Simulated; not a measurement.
# GeHCl₂ (doublet): PBE, r2SCAN, PBE0, B3LYP, wB97M-V, B2PLYP, RPA-PBE over vertical spin and charge gaps, cc-pVDZ

Aim: run GeHCl₂ (doublet) with these functionals over vertical spin and charge gaps, and hold them against the top wave-function level at the same points.

Program: an electronic-structure code, Gaussian basis. Level of theory: cc-pVDZ, all electrons in the functionals, frozen cores in the correlation of double hybrids and RPA. These are calculated values, not measurements.

To be run: PBE, r2SCAN, PBE0, B3LYP, wB97M-V, B2PLYP, RPA-PBE, at charge 0, doublet; charge 0, quartet; charge 1, singlet; charge 1, triplet (not every functional at every point).

8 further runs of the same task are left out: 2 for a known fault of the program, 2 that didn't finish, 4 set aside as unsound or not needed.

## Step 1: The system

The geometry is a PBE0/def2-TZVP stationary point (not a proven minimum). No spin-orbit coupling is included. The filled d shell of Ge may be among the frozen orbitals whatever the setting's name suggests; the logs give the count.

4 atoms, charge 0, spin multiplicity 2.

Atoms are counted from 1 here; the program's logs count them from 0.

Bond lengths: Ge1–Cl2 2.151 Å, Ge1–Cl3 2.151 Å, Ge1–H4 1.555 Å. Angles: Cl2–Ge1–Cl3 108.3°, Cl2–Ge1–H4 107.4°, Cl3–Ge1–H4 107.4°.

No dispersion term is added; wB97M-V holds VV10 nonlocal correlation. B3LYP takes the VWN-RPA correlation.

The geometry shown and the zero of energy belong to the point charge 0, doublet. The yardstick, RCCSDT(Q), and other wave-function levels (R restricted, U unrestricted, valence and pair active spaces) come from earlier runs.

## Step 2: PBE, charge 0, doublet

Contents of in.yaml:

```yaml
crystal:
  periodic: [false, false, false]
  atoms:
    - {symbol: Ge, position_ang: [-0.052944, -0.610660, 0.000000]}
    - {symbol: Cl, position_ang: [0.036814, 0.646851, -1.743347]}
    - {symbol: Cl, position_ang: [0.036814, 0.646851, 1.743347]}
    - {symbol: H, position_ang: [1.225785, -1.495398, 0.000000]}
basis:
  gaussian: {orbitals: cc-pVDZ}
magnetization: {spin_polarized: true, initial_magnetization: 1}
hamiltonian: {xc: {name: PBE}}
output: {orbitals: {seedname: orbitals}}
```

Command:

```console
> dft run in.yaml --threads 1 --pin off --events-out ev --progress --plain --max-ram 2560MiB --backend cpu
```

Output, cut to the lines that bear on the results:

```text
Functional definition: PBE
  name "PBE"
  cite "Perdew, Burke & Ernzerhof, Phys. Rev. Lett. 77, 3865 (1996) doi:10.1103/PhysRevLett.77.3865"
  parent pbe
[...]
759 factors; integrals over basis functions are off by at most 1.0e-3 eV
[...]
mean field -81561.59189083 eV, -2997.3332175553 hartree, gradient 4.2e-5 eV, S^2 0.751668; 0 other end points of the search recorded, 0 dependent functions left out
reference -81561.59191906 eV, -2997.3332185927 hartree; 34, 33 occupied and 34, 35 virtual orbitals, 759 factors
Total energy: -81561.59191906 eV, -2997.3332185927 hartree
```

Wall time 1.9 s (1 thread of AMD EPYC 7R13, shared host).

From the report: ⟨S²⟩ of the determinant 0.752 (pure doublet: 0.75).

## Step 3: PBE, charge 0, quartet

Changes to in.yaml since step 2:

```diff
@@ -9,3 +9,3 @@
   gaussian: {orbitals: cc-pVDZ}
-magnetization: {spin_polarized: true, initial_magnetization: 1}
+magnetization: {spin_polarized: true, initial_magnetization: 3}
 hamiltonian: {xc: {name: PBE}}
```

The command is unchanged.

Output, cut to the lines that bear on the results:

```text
Functional definition: PBE
  name "PBE"
  cite "Perdew, Burke & Ernzerhof, Phys. Rev. Lett. 77, 3865 (1996) doi:10.1103/PhysRevLett.77.3865"
  parent pbe
[...]
759 factors; integrals over basis functions are off by at most 1.0e-3 eV
[...]
mean field -81555.11986398 eV, -2997.0953749556 hartree, gradient 2.4e-6 eV, S^2 3.752350; 19 other end points of the search recorded, 0 dependent functions left out
reference -81555.11989306 eV, -2997.0953760244 hartree; 35, 32 occupied and 33, 36 virtual orbitals, 759 factors
Total energy: -81555.11989306 eV, -2997.0953760244 hartree
```

It took 25 s on 1 thread of AMD EPYC 7R13, shared host.

From the report: ⟨S²⟩ of the determinant 3.752 (pure quartet: 3.75).

From charge 0, doublet: +624.5 kJ/mol.

## Step 4: PBE, charge 1, singlet

Changes to in.yaml since step 3:

```diff
@@ -9,3 +9,3 @@
   gaussian: {orbitals: cc-pVDZ}
-magnetization: {spin_polarized: true, initial_magnetization: 3}
+total_charge: 1
 hamiltonian: {xc: {name: PBE}}
```

Same command.

Output, cut to the lines that bear on the results:

```text
Functional definition: PBE
  name "PBE"
  cite "Perdew, Burke & Ernzerhof, Phys. Rev. Lett. 77, 3865 (1996) doi:10.1103/PhysRevLett.77.3865"
  parent pbe
[...]
759 factors; integrals over basis functions are off by at most 1.0e-3 eV
[...]
mean field -81552.62337476 eV, -2997.0036306690 hartree, gradient 3.4e-5 eV, S^2 0.000000; 0 other end points of the search recorded, 0 dependent functions left out
reference -81552.62340287 eV, -2997.0036317020 hartree; 33, 33 occupied and 35, 35 virtual orbitals, 759 factors
Total energy: -81552.62340287 eV, -2997.0036317020 hartree
```

Wall time 1.3 s (1 thread of AMD EPYC 7R13, shared host).

From charge 0, doublet: +865.3 kJ/mol.

## Step 5: PBE, charge 1, triplet

Changes to in.yaml since step 4:

```diff
@@ -10,2 +10,3 @@
 total_charge: 1
+magnetization: {spin_polarized: true, initial_magnetization: 2}
 hamiltonian: {xc: {name: PBE}}
```

Launched as before.

Output, cut to the lines that bear on the results:

```text
Functional definition: PBE
  name "PBE"
  cite "Perdew, Burke & Ernzerhof, Phys. Rev. Lett. 77, 3865 (1996) doi:10.1103/PhysRevLett.77.3865"
  parent pbe
[...]
759 factors; integrals over basis functions are off by at most 1.0e-3 eV
[...]
mean field -81550.52346036 eV, -2996.9264602381 hartree, gradient 6.6e-7 eV, S^2 2.003288; 9 other end points of the search recorded, 0 dependent functions left out
reference -81550.52348945 eV, -2996.9264613071 hartree; 34, 32 occupied and 34, 36 virtual orbitals, 759 factors
Total energy: -81550.52348945 eV, -2996.9264613071 hartree
```

Wall time 17 s (1 thread of AMD EPYC 7R13, shared host).

From the report: ⟨S²⟩ of the determinant 2.003 (pure triplet: 2.00).

From charge 0, doublet: +1067.9 kJ/mol.

## Step 6: r2SCAN, charge 0, doublet

Changes to in.yaml since step 5:

```diff
@@ -9,5 +9,4 @@
   gaussian: {orbitals: cc-pVDZ}
-total_charge: 1
-magnetization: {spin_polarized: true, initial_magnetization: 2}
-hamiltonian: {xc: {name: PBE}}
-output: {orbitals: {seedname: orbitals}}
+magnetization: {spin_polarized: true, initial_magnetization: 1}
+hamiltonian: {xc: {name: r2SCAN}}
+output: {forces: true}
```

Launched as before.

Output:

```text
Functional definition: r2SCAN
  name "r2SCAN"
  cite "Furness, Kaplan, Ning, Perdew & Sun, J. Phys. Chem. Lett. 11, 8208 (2020) doi:10.1021/acs.jpclett.0c02405"
  cite "Furness, Kaplan, Ning, Perdew & Sun, J. Phys. Chem. Lett. 11, 9248 (2020) doi:10.1021/acs.jpclett.0c03077"
  parent r2scan
  parameter k0 = 0.174
  parameter k1 = 0.065
  parameter a1 = 4.9479
  exchange = r2scan_x(k0 = k0, k1 = k1, a1 = a1)
  correlation = r2scan_c
759 factors; integrals over basis functions are off by at most 1.0e-3 eV
mean field evaluation 1: about -81577.9657 eV, gradient 1.0e1 eV
mean field evaluation 2: about -81577.5618 eV, gradient 1.3e1 eV
mean field evaluation 4: about -81578.5728 eV, gradient 3.8e-1 eV
mean field evaluation 8: about -81578.5719 eV, gradient 1.2e-2 eV
mean field -81578.57191835 eV, -2997.9572220574 hartree, gradient 8.5e-5 eV, S^2 0.753317; 0 other end points of the search recorded, 0 dependent functions left out
the calculation of the forces begins
reference -81578.57192672 eV, -2997.9572223647 hartree; 34, 33 occupied and 34, 35 virtual orbitals, 759 factors
Total energy: -81578.57192672 eV, -2997.9572223647 hartree
Atom 0 at    -0.052944    -0.610660     0.000000 Å, force    -0.135286    -0.435060    -0.000000 eV/Å
Atom 1 at     0.036814     0.646851    -1.743347 Å, force     0.035485     0.220348    -0.298893 eV/Å
Atom 2 at     0.036814     0.646851     1.743347 Å, force     0.035485     0.220348     0.298893 eV/Å
Atom 3 at     1.225785    -1.495398     0.000000 Å, force     0.064315    -0.005636     0.000000 eV/Å
Dipole moment:     0.007625    -0.383589     0.000000 e Å
```

Wall time 5 s (1 thread of AMD EPYC 7R13, shared host).

From the report: ⟨S²⟩ of the determinant 0.753 (pure doublet: 0.75).

## Step 7: r2SCAN, charge 0, quartet

Changes to in.yaml since step 6:

```diff
@@ -9,3 +9,3 @@
   gaussian: {orbitals: cc-pVDZ}
-magnetization: {spin_polarized: true, initial_magnetization: 1}
+magnetization: {spin_polarized: true, initial_magnetization: 3}
 hamiltonian: {xc: {name: r2SCAN}}
```

Launched as before.

Output:

```text
Functional definition: r2SCAN
  name "r2SCAN"
  cite "Furness, Kaplan, Ning, Perdew & Sun, J. Phys. Chem. Lett. 11, 8208 (2020) doi:10.1021/acs.jpclett.0c02405"
  cite "Furness, Kaplan, Ning, Perdew & Sun, J. Phys. Chem. Lett. 11, 9248 (2020) doi:10.1021/acs.jpclett.0c03077"
  parent r2scan
  parameter k0 = 0.174
  parameter k1 = 0.065
  parameter a1 = 4.9479
  exchange = r2scan_x(k0 = k0, k1 = k1, a1 = a1)
  correlation = r2scan_c
759 factors; integrals over basis functions are off by at most 1.0e-3 eV
mean field evaluation 1: about -81571.2635 eV, gradient 8.0e0 eV
mean field evaluation 2: about -81568.6156 eV, gradient 1.8e1 eV
mean field evaluation 4: about -81571.8743 eV, gradient 1.4e0 eV
mean field evaluation 8: about -81571.8946 eV, gradient 1.4e-1 eV
mean field evaluation 16: about -81571.8948 eV, gradient 6.4e-4 eV
mean field evaluation 32: about -81571.4206 eV, gradient 6.7e0 eV
mean field evaluation 64: about -81571.7879 eV, gradient 2.7e0 eV
mean field evaluation 96: about -81570.9099 eV, gradient 5.7e0 eV
mean field evaluation 128: about -81571.0213 eV, gradient 2.8e-1 eV
mean field -81571.89480271 eV, -2997.7118425834 hartree, gradient 4.4e-6 eV, S^2 3.755656; 13 other end points of the search recorded, 0 dependent functions left out
the calculation of the forces begins
reference -81571.89481159 eV, -2997.7118429097 hartree; 35, 32 occupied and 33, 36 virtual orbitals, 759 factors
Total energy: -81571.89481159 eV, -2997.7118429097 hartree
Atom 0 at    -0.052944    -0.610660     0.000000 Å, force     0.610328    -4.042534    -0.000000 eV/Å
Atom 1 at     0.036814     0.646851    -1.743347 Å, force    -0.169650     2.252448    -4.173175 eV/Å
Atom 2 at     0.036814     0.646851     1.743347 Å, force    -0.169650     2.252448     4.173175 eV/Å
Atom 3 at     1.225785    -1.495398     0.000000 Å, force    -0.271028    -0.462362     0.000000 eV/Å
Dipole moment:    -0.023345     0.019989     0.000000 e Å
```

It took 46 s on 1 thread of AMD EPYC 7R13, shared host.

From the report: ⟨S²⟩ of the determinant 3.756 (pure quartet: 3.75).

From charge 0, doublet: +644.2 kJ/mol.

## Step 8: r2SCAN, charge 1, singlet

Changes to in.yaml since step 7:

```diff
@@ -9,4 +9,3 @@
   gaussian: {orbitals: cc-pVDZ}
-magnetization: {spin_polarized: true, initial_magnetization: 3}
+total_charge: 1
 hamiltonian: {xc: {name: r2SCAN}}
-output: {forces: true}
```

The command is unchanged.

Output, cut to the lines that bear on the results:

```text
Functional definition: r2SCAN
  name "r2SCAN"
  cite "Furness, Kaplan, Ning, Perdew & Sun, J. Phys. Chem. Lett. 11, 8208 (2020) doi:10.1021/acs.jpclett.0c02405"
  cite "Furness, Kaplan, Ning, Perdew & Sun, J. Phys. Chem. Lett. 11, 9248 (2020) doi:10.1021/acs.jpclett.0c03077"
  parent r2scan
[...]
759 factors; integrals over basis functions are off by at most 1.0e-3 eV
[...]
mean field -81569.25522581 eV, -2997.6148399215 hartree, gradient 6.4e-5 eV, S^2 0.000000; 0 other end points of the search recorded, 0 dependent functions left out
reference -81569.25523322 eV, -2997.6148401939 hartree; 33, 33 occupied and 35, 35 virtual orbitals, 759 factors
Total energy: -81569.25523322 eV, -2997.6148401939 hartree
```

Wall time 2.6 s (1 thread of AMD EPYC 7R13, shared host).

From charge 0, doublet: +898.9 kJ/mol.

## Step 9: r2SCAN, charge 1, triplet

Changes to in.yaml since step 8:

```diff
@@ -10,2 +10,4 @@
 total_charge: 1
+magnetization: {spin_polarized: true, initial_magnetization: 2}
 hamiltonian: {xc: {name: r2SCAN}}
+output: {forces: true}
```

Launched as before.

Output:

```text
Functional definition: r2SCAN
  name "r2SCAN"
  cite "Furness, Kaplan, Ning, Perdew & Sun, J. Phys. Chem. Lett. 11, 8208 (2020) doi:10.1021/acs.jpclett.0c02405"
  cite "Furness, Kaplan, Ning, Perdew & Sun, J. Phys. Chem. Lett. 11, 9248 (2020) doi:10.1021/acs.jpclett.0c03077"
  parent r2scan
  parameter k0 = 0.174
  parameter k1 = 0.065
  parameter a1 = 4.9479
  exchange = r2scan_x(k0 = k0, k1 = k1, a1 = a1)
  correlation = r2scan_c
759 factors; integrals over basis functions are off by at most 1.0e-3 eV
mean field evaluation 1: about -81565.5808 eV, gradient 1.7e1 eV
mean field evaluation 2: about -81562.9663 eV, gradient 2.6e1 eV
mean field evaluation 4: about -81567.0154 eV, gradient 4.9e0 eV
mean field evaluation 8: about -81567.2090 eV, gradient 1.1e0 eV
mean field evaluation 16: about -81567.2226 eV, gradient 6.8e-2 eV
mean field evaluation 32: about -81567.2227 eV, gradient 1.4e-3 eV
mean field evaluation 64: about -81567.2139 eV, gradient 3.3e-2 eV
mean field evaluation 96: about -81566.4141 eV, gradient 3.4e0 eV
mean field -81567.22265780 eV, -2997.5401444249 hartree, gradient 4.3e-7 eV, S^2 2.007108; 8 other end points of the search recorded, 0 dependent functions left out
the calculation of the forces begins
reference -81567.22266637 eV, -2997.5401447398 hartree; 34, 32 occupied and 34, 36 virtual orbitals, 759 factors
Total energy: -81567.22266637 eV, -2997.5401447398 hartree
Atom 0 at    -0.052944    -0.610660     0.000000 Å, force    -0.304872    -2.477062    -0.000000 eV/Å
Atom 1 at     0.036814     0.646851    -1.743347 Å, force     0.147993     1.178813    -0.662635 eV/Å
Atom 2 at     0.036814     0.646851     1.743347 Å, force     0.147993     1.178813     0.662635 eV/Å
Atom 3 at     1.225785    -1.495398     0.000000 Å, force     0.008887     0.119436     0.000000 eV/Å
Dipole moment:     0.067392    -0.143510    -0.000000 e Å
```

Run time: 40 s. Hardware: 1 thread of AMD EPYC 7R13, shared host.

From the report: ⟨S²⟩ of the determinant 2.007 (pure triplet: 2.00).

From charge 0, doublet: +1095.0 kJ/mol.

## Step 10: PBE0, charge 0, doublet

Changes to in.yaml since step 9:

```diff
@@ -9,5 +9,4 @@
   gaussian: {orbitals: cc-pVDZ}
-total_charge: 1
-magnetization: {spin_polarized: true, initial_magnetization: 2}
-hamiltonian: {xc: {name: r2SCAN}}
-output: {forces: true}
+magnetization: {spin_polarized: true, initial_magnetization: 1}
+hamiltonian: {xc: {name: PBE0}}
+output: {forces: true, orbitals: {seedname: orbitals}}
```

The command is unchanged.

Output:

```text
Functional definition: PBE0
  name "PBE0"
  cite "Adamo & Barone, J. Chem. Phys. 110, 6158 (1999) doi:10.1063/1.478522"
  cite "Perdew, Burke & Ernzerhof, Phys. Rev. Lett. 77, 3865 (1996) doi:10.1103/PhysRevLett.77.3865"
  parent pbe
  parameter a = 0.25
  parameter kappa = 0.804
  parameter beta = 0.06672455060314922
  exchange = (1 - a)*pbe_x(kappa = kappa, mu = beta*pi^2/3) + a*exact_x
  correlation = pbe_c(beta = beta)
759 factors; integrals over basis functions are off by at most 1.0e-3 eV
mean field evaluation 1: about -81564.3926 eV, gradient 1.1e1 eV
mean field evaluation 2: about -81564.1197 eV, gradient 1.3e1 eV
mean field evaluation 4: about -81565.1080 eV, gradient 3.1e-1 eV
mean field evaluation 8: about -81565.1456 eV, gradient 2.7e-2 eV
mean field evaluation 16: about -81565.1456 eV, gradient 2.4e-5 eV
mean field -81565.14560090 eV, -2997.4638139915 hartree, gradient 2.0e-5 eV, S^2 0.752686; 0 other end points of the search recorded, 0 dependent functions left out
the calculation of the forces begins
reference -81565.14562207 eV, -2997.4638147698 hartree; 34, 33 occupied and 34, 35 virtual orbitals, 759 factors
Total energy: -81565.14562207 eV, -2997.4638147698 hartree
Atom 0 at    -0.052944    -0.610660     0.000000 Å, force    -0.108348    -0.310180    -0.000000 eV/Å
Atom 1 at     0.036814     0.646851    -1.743347 Å, force     0.021454     0.168456    -0.232614 eV/Å
Atom 2 at     0.036814     0.646851     1.743347 Å, force     0.021454     0.168456     0.232615 eV/Å
Atom 3 at     1.225785    -1.495398     0.000000 Å, force     0.065440    -0.026731     0.000000 eV/Å
Dipole moment:     0.004207    -0.393999    -0.000000 e Å
```

Wall time 3.7 s (1 thread of AMD EPYC 7R13, shared host).

From the report: ⟨S²⟩ of the determinant 0.753 (pure doublet: 0.75).

The fields below are evaluated on a grid from the run's orbitals.

Frontier orbitals at PBE0/cc-pVDZ (alpha spin), with the share of their density that lies nearest to each atom:

```
orbital  energy (eV)                                      lies on
 HOMO-1        -9.24                     Cl2, Cl3 about 49 % each
   HOMO        -7.08  Ge1 52 %; Cl2, Cl3 about 16 % each; H4 15 %
   LUMO        -0.51  Ge1 44 %; Cl2, Cl3 about 20 % each; H4 16 %
```

ELF in a plane through or near 3 of the atoms.

Values, 10 rows by 14 columns:
```
0.00 0.00 0.00 0.00 0.00 0.00 0.00 0.00 0.00 0.00 0.00 0.00 0.00 0.00
0.00 0.00 0.00 0.00 0.00 0.01 0.08 0.13 0.03 0.00 0.00 0.00 0.00 0.00
0.00 0.00 0.00 0.00 0.01 0.67 0.99 0.99 0.93 0.17 0.00 0.00 0.00 0.00
0.00 0.00 0.00 0.00 0.01 0.57 0.99 1.00 0.93 0.09 0.00 0.00 0.00 0.00
0.00 0.01 0.24 0.47 0.37 0.20 0.31 0.28 0.28 0.20 0.47 0.38 0.11 0.00
0.00 0.10 0.67 0.88 0.67 0.78 0.25 0.17 0.56 0.75 0.85 0.83 0.42 0.02
0.00 0.10 0.65 0.77 0.54 0.74 0.52 0.22 0.76 0.17 0.21 0.81 0.39 0.02
0.00 0.02 0.27 0.67 0.85 0.79 0.30 0.05 0.62 0.85 0.80 0.49 0.12 0.00
0.00 0.00 0.01 0.10 0.21 0.17 0.02 0.00 0.09 0.22 0.16 0.04 0.00 0.00
0.00 0.00 0.00 0.00 0.00 0.00 0.00 0.00 0.00 0.00 0.00 0.00 0.00 0.00
```
The map spans 8.7 Å across and 8.3 Å up, centred on the molecule. Atoms in the plane (x, y in Å): Cl2 (-1.7, -0.9), Cl3 (1.7, -0.9), H4 (0.0, 1.6).

On the surface of density 0.002 e/bohr³ the electrostatic potential runs from -0.46 V near Cl2 to 1.60 V near Ge1.

The spin density lies nearest to Ge1 61 %; H4 16 %; Cl2, Cl3 about 12 % each.

## Step 11: PBE0, charge 0, quartet

Changes to in.yaml since step 10:

```diff
@@ -9,3 +9,3 @@
   gaussian: {orbitals: cc-pVDZ}
-magnetization: {spin_polarized: true, initial_magnetization: 1}
+magnetization: {spin_polarized: true, initial_magnetization: 3}
 hamiltonian: {xc: {name: PBE0}}
```

The command is unchanged.

Output:

```text
Functional definition: PBE0
  name "PBE0"
  cite "Adamo & Barone, J. Chem. Phys. 110, 6158 (1999) doi:10.1063/1.478522"
  cite "Perdew, Burke & Ernzerhof, Phys. Rev. Lett. 77, 3865 (1996) doi:10.1103/PhysRevLett.77.3865"
  parent pbe
  parameter a = 0.25
  parameter kappa = 0.804
  parameter beta = 0.06672455060314922
  exchange = (1 - a)*pbe_x(kappa = kappa, mu = beta*pi^2/3) + a*exact_x
  correlation = pbe_c(beta = beta)
759 factors; integrals over basis functions are off by at most 1.0e-3 eV
mean field evaluation 1: about -81557.8057 eV, gradient 6.4e0 eV
mean field evaluation 2: about -81558.1025 eV, gradient 4.2e0 eV
mean field evaluation 4: about -81558.2472 eV, gradient 8.4e-1 eV
mean field evaluation 8: about -81558.3036 eV, gradient 2.1e-1 eV
mean field evaluation 16: about -81558.3042 eV, gradient 8.9e-3 eV
mean field evaluation 32: about -81558.3043 eV, gradient 3.4e-5 eV
mean field evaluation 64: about -81558.3043 eV, gradient 2.9e-6 eV
mean field -81558.30427326 eV, -2997.2123998382 hartree, gradient 2.9e-6 eV, S^2 3.754896; 4 other end points of the search recorded, 0 dependent functions left out
the calculation of the forces begins
reference -81558.30429497 eV, -2997.2124006360 hartree; 35, 32 occupied and 33, 36 virtual orbitals, 759 factors
Total energy: -81558.30429497 eV, -2997.2124006360 hartree
Atom 0 at    -0.052944    -0.610660     0.000000 Å, force     0.530413    -3.949380    -0.000000 eV/Å
Atom 1 at     0.036814     0.646851    -1.743347 Å, force    -0.148322     2.193660    -4.001972 eV/Å
Atom 2 at     0.036814     0.646851     1.743347 Å, force    -0.148322     2.193660     4.001972 eV/Å
Atom 3 at     1.225785    -1.495398     0.000000 Å, force    -0.233768    -0.437941     0.000000 eV/Å
Dipole moment:    -0.023034     0.011071    -0.000000 e Å
```

Wall time 9.5 s (1 thread of AMD EPYC 7R13, shared host); peak memory 0.25 GiB.

From the report: ⟨S²⟩ of the determinant 3.755 (pure quartet: 3.75).

From charge 0, doublet: +660.1 kJ/mol.

## Step 12: PBE0, charge 1, singlet

Changes to in.yaml since step 11:

```diff
@@ -9,4 +9,4 @@
   gaussian: {orbitals: cc-pVDZ}
-magnetization: {spin_polarized: true, initial_magnetization: 3}
+total_charge: 1
 hamiltonian: {xc: {name: PBE0}}
-output: {forces: true, orbitals: {seedname: orbitals}}
+output: {orbitals: {seedname: orbitals}}
```

Launched as before.

Output, cut to the lines that bear on the results:

```text
Functional definition: PBE0
  name "PBE0"
  cite "Adamo & Barone, J. Chem. Phys. 110, 6158 (1999) doi:10.1063/1.478522"
  cite "Perdew, Burke & Ernzerhof, Phys. Rev. Lett. 77, 3865 (1996) doi:10.1103/PhysRevLett.77.3865"
  parent pbe
[...]
759 factors; integrals over basis functions are off by at most 1.0e-3 eV
[...]
mean field -81555.84699828 eV, -2997.1220966481 hartree, gradient 1.8e-5 eV, S^2 0.000000; 0 other end points of the search recorded, 0 dependent functions left out
reference -81555.84701929 eV, -2997.1220974205 hartree; 33, 33 occupied and 35, 35 virtual orbitals, 759 factors
Total energy: -81555.84701929 eV, -2997.1220974205 hartree
```

It took 1.7 s on 1 thread of AMD EPYC 7R13, shared host.

From charge 0, doublet: +897.2 kJ/mol.

[end of part 1 of 3]
